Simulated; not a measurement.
# C2H3BClF: a spread of methods and bases

Aim: run C2H3BClF under a spread of inputs, and see what each costs and gives.

Method: the settings change from run to run; program: unnamed code, Gaussian basis.

## (1) The relaxed structure

The geometry comes from an earlier relaxation with PBE0-D4 in a triple-zeta def2 set; it is a stationary point, not always the lowest conformer.

8 atoms, charge 0, spin multiplicity 1.

Atoms are counted from 1 here; the program's logs count them from 0.

Bond lengths: F1–C2 1.365 Å, C2–B3 1.541 Å, C2–C4 1.485 Å, C2–H6 1.095 Å, B3–C4 1.538 Å, B3–H7 1.182 Å, C4–Cl5 1.751 Å, C4–H8 1.098 Å. Angles: F1–C2–B3 129.8°, F1–C2–C4 121.8°, F1–C2–H6 111.5°, B3–C2–C4 61.0°, B3–C2–H6 110.8°, C4–C2–H6 112.9°, C2–B3–C4 57.7°, C2–B3–H7 153.1°, C4–B3–H7 149.0°, C2–C4–B3 61.3°, C2–C4–Cl5 124.8°, C2–C4–H8 112.1°, B3–C4–Cl5 134.8°, B3–C4–H8 103.7°, Cl5–C4–H8 111.2°.

As a file:

```
F    -1.1072   -0.1725    1.6463
C    -0.2451    0.3181    0.7090
B     1.0431   -0.3019    0.1329
C    -0.2484   -0.1753   -0.6920
Cl   -0.7372    0.7680   -2.0834
H    -0.1550    1.4070    0.7776
H     2.1553   -0.6922    0.2195
H    -0.6132   -1.2083   -0.7656
```

## (2) CAM-B3LYP/def2-mTZVPP

Options: multiplicity 3, atoms shaken by 0.03 Å, D3(BJ) with three-body dispersion.

Contents of in.yaml:

```yaml
crystal:
  periodic: [false, false, false]
  atoms:
    - {symbol: F, position_ang: [-1.062508, -0.170510, 1.594531]}
    - {symbol: C, position_ang: [-0.242811, 0.304120, 0.774363]}
    - {symbol: B, position_ang: [1.112995, -0.301819, 0.122056]}
    - {symbol: C, position_ang: [-0.178815, -0.146580, -0.675523]}
    - {symbol: Cl, position_ang: [-0.704690, 0.808724, -2.129293]}
    - {symbol: H, position_ang: [-0.154498, 1.465549, 0.698448]}
    - {symbol: H, position_ang: [2.209458, -0.714783, 0.195911]}
    - {symbol: H, position_ang: [-0.613122, -1.267442, -0.744982]}
basis:
  gaussian: {orbitals: def2-mTZVPP}
magnetization: {spin_polarized: true, initial_magnetization: 2}
hamiltonian: {xc: {name: CAM-B3LYP}, dispersion: d3bjatm}
output: {forces: true}
```

Started as:

```sh
dft run in.yaml --threads 2 --pin off --events-out ev --progress --plain --max-ram 4352MiB
```

Standard output (excerpt; [...] marks lines left out):

```text
Functional definition: CAM-B3LYP
  name "CAM-B3LYP"
  cite "Yanai, Tew & Handy, Chem. Phys. Lett. 393, 51 (2004) doi:10.1016/j.cplett.2004.06.011"
  cite "Iikura, Tsuneda, Yanai & Hirao, J. Chem. Phys. 115, 3540 (2001) doi:10.1063/1.1383587"
  cite "Becke, Phys. Rev. A 38, 3098 (1988) doi:10.1103/PhysRevA.38.3098"
  cite "Lee, Yang & Parr, Phys. Rev. B 37, 785 (1988) doi:10.1103/PhysRevB.37.785"
  cite "Vosko, Wilk & Nusair, Can. J. Phys. 58, 1200 (1980) doi:10.1139/p80-159"
[...]
  # Exact exchange under (alpha + beta erf(omega r))/r, Becke's under what is left of 1/r.
[...]
1120 factors; integrals over basis functions are off by at most 1.1e-3 eV
311 factors; integrals over basis functions are off by at most 1.3e-5 eV
[...]
mean field -18032.86914048 eV, -662.6957177950 hartree, gradient 3.0e-5 eV, S^2 2.009012; 2 other end points of the search recorded, 0 dependent functions left out
[...]
reference -18032.86926652 eV, -662.6957224270 hartree; 24, 22 occupied and 99, 101 virtual orbitals, 1120 factors
Total energy: -18032.98946567 eV, -662.7001396641 hartree
Atom 0 at    -1.062508    -0.170510     1.594531 Å, force    -1.703246    -1.838406     3.022209 eV/Å
Atom 1 at    -0.242811     0.304120     0.774363 Å, force     0.128705     5.575784    -5.957779 eV/Å
Atom 2 at     1.112995    -0.301819     0.122056 Å, force     2.493967    -0.576501    -1.491176 eV/Å
Atom 3 at    -0.178815    -0.146580    -0.675523 Å, force    -1.751871    -4.397598     2.052537 eV/Å
Atom 4 at    -0.704690     0.808724    -2.129293 Å, force     0.617165     0.219779     0.759800 eV/Å
Atom 5 at    -0.154498     1.465549     0.698448 Å, force    -0.290027    -1.720156     1.425763 eV/Å
Atom 6 at     2.209458    -0.714783     0.195911 Å, force    -0.054535     0.021336     0.563220 eV/Å
Atom 7 at    -0.613122    -1.267442    -0.744982 Å, force     0.559842     2.715762    -0.374573 eV/Å
Dipole moment:    -0.117550     0.006244     0.242765 e Å
```

Run time: 7 s. Hardware: 2 threads of Arm Neoverse V2, shared host; peak memory 0.39 GiB.

Largest force 8.161 eV/Å, dipole 1.30 D, ⟨S²⟩ 2.009.

## (3) r2SCAN0/def2-TZVPD

This run has a grid of angular degree 11, a point charge of 2.00 e beside it, D4 dispersion.

Contents of in.yaml:

```yaml
crystal:
  periodic: [false, false, false]
  atoms:
    - {symbol: F, position_ang: [-1.107230, -0.172497, 1.646347]}
    - {symbol: C, position_ang: [-0.245070, 0.318147, 0.709021]}
    - {symbol: B, position_ang: [1.043113, -0.301889, 0.132864]}
    - {symbol: C, position_ang: [-0.248438, -0.175256, -0.692008]}
    - {symbol: Cl, position_ang: [-0.737164, 0.767973, -2.083394]}
    - {symbol: H, position_ang: [-0.154984, 1.406974, 0.777561]}
    - {symbol: H, position_ang: [2.155280, -0.692248, 0.219464]}
    - {symbol: H, position_ang: [-0.613206, -1.208302, -0.765554]}
basis:
  gaussian: {orbitals: def2-TZVPD, final_grid: {core_spheres: 5, valence_spheres: 4, degree: 11}, point_charges: [{charge: 2.00, position_ang: [5.110, 0.264, -0.327]}]}
hamiltonian: {xc: {name: r2SCAN0}, dispersion: d4}
output: {forces: true}
```

The command is unchanged.

Standard output (excerpt; [...] marks lines left out):

```text
Functional definition: r2SCAN0
  name "r2SCAN0"
  cite "Bursch, Neugebauer, Ehlert & Grimme, J. Chem. Phys. 156, 134105 (2022) doi:10.1063/5.0086040"
  cite "Furness, Kaplan, Ning, Perdew & Sun, J. Phys. Chem. Lett. 11, 8208 (2020) doi:10.1021/acs.jpclett.0c02405"
  cite "Furness, Kaplan, Ning, Perdew & Sun, J. Phys. Chem. Lett. 11, 9248 (2020) doi:10.1021/acs.jpclett.0c03077"
  parent r2scan
[...]
1171 factors; their error is unknown
[...]
a density is far from that of the atoms, so the factors are made again for it
1538 factors; integrals over basis functions are off by at most 9.4e-4 eV
[...]
mean field -18035.19418661 eV, -662.7811616642 hartree, gradient 1.9e-5 eV, S^2 0.000000; 0 other end points of the search recorded, 0 dependent functions left out
[...]
reference -18035.19420950 eV, -662.7811625054 hartree; 23, 23 occupied and 201, 201 virtual orbitals, 1538 factors
Total energy: -18035.23716218 eV, -662.7827409871 hartree
Atom 0 at    -1.107230    -0.172497     1.646347 Å, force     0.920759     0.403824    -1.471028 eV/Å
Atom 1 at    -0.245070     0.318147     0.709021 Å, force    -0.505875    -0.006722     2.662236 eV/Å
Atom 2 at     1.043113    -0.301889     0.132864 Å, force     0.282818     1.373061    -1.106267 eV/Å
Atom 3 at    -0.248438    -0.175256    -0.692008 Å, force     0.629660    -0.674377    -1.897200 eV/Å
Atom 4 at    -0.737164     0.767973    -2.083394 Å, force     0.143631    -0.473578     1.050740 eV/Å
Atom 5 at    -0.154984     1.406974     0.777561 Å, force     0.055929    -0.123973     0.050692 eV/Å
Atom 6 at     2.155280    -0.692248     0.219464 Å, force     0.819395     0.069428     0.097155 eV/Å
Atom 7 at    -0.613206    -1.208302    -0.765554 Å, force    -0.056705     0.035152     0.241350 eV/Å
Dipole moment:    -1.974051     0.088913    -0.195823 e Å
```

Wall time 18 s (2 threads of Arm Neoverse V2, shared host); peak memory 0.63 GiB.

Largest force 2.710 eV/Å, dipole 9.54 D.

## (4) B97M-V/aug-cc-pVDZ

Options: unrestricted orbitals, finite nuclei.

Changes to in.yaml since step 3:

```diff
@@ -12,4 +12,5 @@
 basis:
-  gaussian: {orbitals: def2-TZVPD, final_grid: {core_spheres: 5, valence_spheres: 4, degree: 11}, point_charges: [{charge: 2.00, position_ang: [5.110, 0.264, -0.327]}]}
-hamiltonian: {xc: {name: r2SCAN0}, dispersion: d4}
+  gaussian: {orbitals: aug-cc-pVDZ, nuclear_model: gaussian}
+magnetization: {spin_polarized: true, initial_magnetization: 0}
+hamiltonian: {xc: {name: B97M-V}}
 output: {forces: true}
```

Launched as before.

Standard output (excerpt; [...] marks lines left out):

```text
Functional definition: B97M-V
  name "B97M-V"
  cite "Mardirossian & Head-Gordon, J. Chem. Phys. 142, 074111 (2015) doi:10.1063/1.4907719"
  cite "Becke, J. Chem. Phys. 107, 8554 (1997) doi:10.1063/1.475007"
  cite "Vydrov & Van Voorhis, J. Chem. Phys. 133, 244103 (2010) doi:10.1063/1.3521275"
  # Of w^i u^j: cxij and so on, Table III.
[...]
  gx(w, u) = cx00 + cx01*u + cx02*u^2 + (cx10 + cx11*u)*w
  gss(w, u) = css00 + css02*u^2 + css10*w + (css32*w^3 + css42*w^4)*u^2
  gos(w, u) = cos00 + cos01*u + cos03*u^3 + cos10*w + cos32*w^3*u^2
[...]
      + integral(e_c_pw_mod_opposite_spin*gos(b97_w_opposite, b97_u_opposite)) + vv10(b, c)
1356 factors; their error is unknown
[...]
mean field -18033.36861469 eV, -662.7140731335 hartree, gradient 2.7e-5 eV, S^2 0.000000; 0 other end points of the search recorded, 0 dependent functions left out
[...]
reference -18033.36872080 eV, -662.7140770329 hartree; 23, 23 occupied and 123, 123 virtual orbitals, 1356 factors
Total energy: -18033.36872080 eV, -662.7140770329 hartree
Atom 0 at    -1.107230    -0.172497     1.646347 Å, force    -0.385955    -0.213811     0.398839 eV/Å
Atom 1 at    -0.245070     0.318147     0.709021 Å, force     0.294490     0.218555    -0.415768 eV/Å
Atom 2 at     1.043113    -0.301889     0.132864 Å, force     0.154142    -0.053236     0.028790 eV/Å
Atom 3 at    -0.248438    -0.175256    -0.692008 Å, force     0.056883    -0.160586     0.303452 eV/Å
Atom 4 at    -0.737164     0.767973    -2.083394 Å, force    -0.137954     0.229287    -0.335901 eV/Å
Atom 5 at    -0.154984     1.406974     0.777561 Å, force     0.009748     0.042845     0.018781 eV/Å
Atom 6 at     2.155280    -0.692248     0.219464 Å, force     0.028231    -0.005377     0.004391 eV/Å
Atom 7 at    -0.613206    -1.208302    -0.765554 Å, force    -0.019585    -0.057677    -0.002585 eV/Å
Dipole moment:     0.323101    -0.083419     0.037556 e Å
```

It took 17 s on 2 threads of Arm Neoverse V2, shared host; peak memory 0.39 GiB.

Largest force 0.595 eV/Å, dipole 1.61 D, ⟨S²⟩ 0.000.

## (5) CAM-B3LYP/def2-TZVP

Set apart from the defaults: a point charge of 2.00 e beside it, D3(BJ) with three-body dispersion, high accuracy.

Changes to in.yaml since step 4:

```diff
@@ -12,5 +12,4 @@
 basis:
-  gaussian: {orbitals: aug-cc-pVDZ, nuclear_model: gaussian}
-magnetization: {spin_polarized: true, initial_magnetization: 0}
-hamiltonian: {xc: {name: B97M-V}}
-output: {forces: true}
+  gaussian: {orbitals: def2-TZVP, point_charges: [{charge: 2.00, position_ang: [6.994, 0.893, 0.172]}]}
+hamiltonian: {xc: {name: CAM-B3LYP}, dispersion: d3bjatm}
+accuracy: high
```

Launched as before.

Standard output (excerpt; [...] marks lines left out):

```text
Functional definition: CAM-B3LYP
  name "CAM-B3LYP"
  cite "Yanai, Tew & Handy, Chem. Phys. Lett. 393, 51 (2004) doi:10.1016/j.cplett.2004.06.011"
  cite "Iikura, Tsuneda, Yanai & Hirao, J. Chem. Phys. 115, 3540 (2001) doi:10.1063/1.1383587"
  cite "Becke, Phys. Rev. A 38, 3098 (1988) doi:10.1103/PhysRevA.38.3098"
  cite "Lee, Yang & Parr, Phys. Rev. B 37, 785 (1988) doi:10.1103/PhysRevB.37.785"
  cite "Vosko, Wilk & Nusair, Can. J. Phys. 58, 1200 (1980) doi:10.1139/p80-159"
[...]
  # Exact exchange under (alpha + beta erf(omega r))/r, Becke's under what is left of 1/r.
[...]
3105 factors; integrals over basis functions are off by at most 3.9e-9 eV
468 factors; integrals over basis functions are off by at most 2.0e-9 eV
[...]
mean field -18036.82905107 eV, -662.8412418250 hartree, gradient 8.8e-8 eV, S^2 0.000000; 0 other end points of the search recorded, 0 dependent functions left out
reference -18036.82907013 eV, -662.8412425253 hartree; 23, 23 occupied and 156, 156 virtual orbitals, 3105 factors
Total energy: -18036.94984958 eV, -662.8456810884 hartree
```

It took 12 s on 2 threads of Arm Neoverse V2, shared host; peak memory 0.98 GiB.

## (6) B2PLYP/aug-cc-pVDZ

Options: coordinates scaled by 1.05.

Contents of in.yaml:

```yaml
crystal:
  periodic: [false, false, false]
  atoms:
    - {symbol: F, position_ang: [-1.162592, -0.181122, 1.728664]}
    - {symbol: C, position_ang: [-0.257323, 0.334054, 0.744472]}
    - {symbol: B, position_ang: [1.095268, -0.316984, 0.139507]}
    - {symbol: C, position_ang: [-0.260860, -0.184019, -0.726608]}
    - {symbol: Cl, position_ang: [-0.774022, 0.806371, -2.187564]}
    - {symbol: H, position_ang: [-0.162733, 1.477322, 0.816439]}
    - {symbol: H, position_ang: [2.263044, -0.726860, 0.230437]}
    - {symbol: H, position_ang: [-0.643866, -1.268717, -0.803831]}
basis:
  gaussian: {orbitals: aug-cc-pVDZ}
hamiltonian: {xc: {name: B2PLYP}}
output: {forces: true}
```

Same command.

Standard output (excerpt; [...] marks lines left out):

```text
Functional definition: B2PLYP
  name "B2PLYP"
  cite "Grimme, J. Chem. Phys. 124, 034108 (2006) doi:10.1063/1.2148954"
  cite "Becke, Phys. Rev. A 38, 3098 (1988) doi:10.1103/PhysRevA.38.3098"
  cite "Lee, Yang & Parr, Phys. Rev. B 37, 785 (1988) doi:10.1103/PhysRevB.37.785"
[...]
1434 factors; integrals over basis functions are off by at most 6.3e-4 eV
[...]
mean field -18021.46447632 eV, -662.2766041173 hartree, gradient 4.5e-6 eV, S^2 0.000000; 0 other end points of the search recorded, 0 dependent functions left out
9 core orbitals not correlated: weight in the atoms' cores, before any rotation towards them, 1.000 or more for the frozen orbitals, at most 0.000 for the correlated occupied ones
reference -18021.46467089 eV, -662.2766112678 hartree; 14, 14 occupied and 123, 123 virtual orbitals, 1434 factors
second order -23.84832339 eV of doubles, -0.00000000 eV of singles
[...]
Total energy: -18027.90371821 eV, -662.5132418921 hartree
Atom 0 at    -1.162592    -0.181122     1.728664 Å, force     0.927695     0.503156    -1.043163 eV/Å
Atom 1 at    -0.257323     0.334054     0.744472 Å, force     0.355791     0.153677    -0.906439 eV/Å
Atom 2 at     1.095268    -0.316984     0.139507 Å, force    -0.807871     0.169671    -0.107151 eV/Å
Atom 3 at    -0.260860    -0.184019    -0.726608 Å, force     0.250316    -0.565902     1.164273 eV/Å
Atom 4 at    -0.774022     0.806371    -2.187564 Å, force     0.321619    -0.583061     0.939889 eV/Å
Atom 5 at    -0.162733     1.477322     0.816439 Å, force    -0.233915    -1.516508    -0.023663 eV/Å
Atom 6 at     2.263044    -0.726860     0.230437 Å, force    -1.189931     0.426273    -0.073567 eV/Å
Atom 7 at    -0.643866    -1.268717    -0.803831 Å, force     0.376296     1.412695     0.049821 eV/Å
Dipole moment:     0.430421    -0.094106     0.022050 e Å
```

Run time: 11 s. Hardware: 2 threads of Arm Neoverse V2, shared host; peak memory 0.54 GiB.

Largest force 1.535 eV/Å, dipole 2.12 D.

(Part 1 of 2 ends here.)
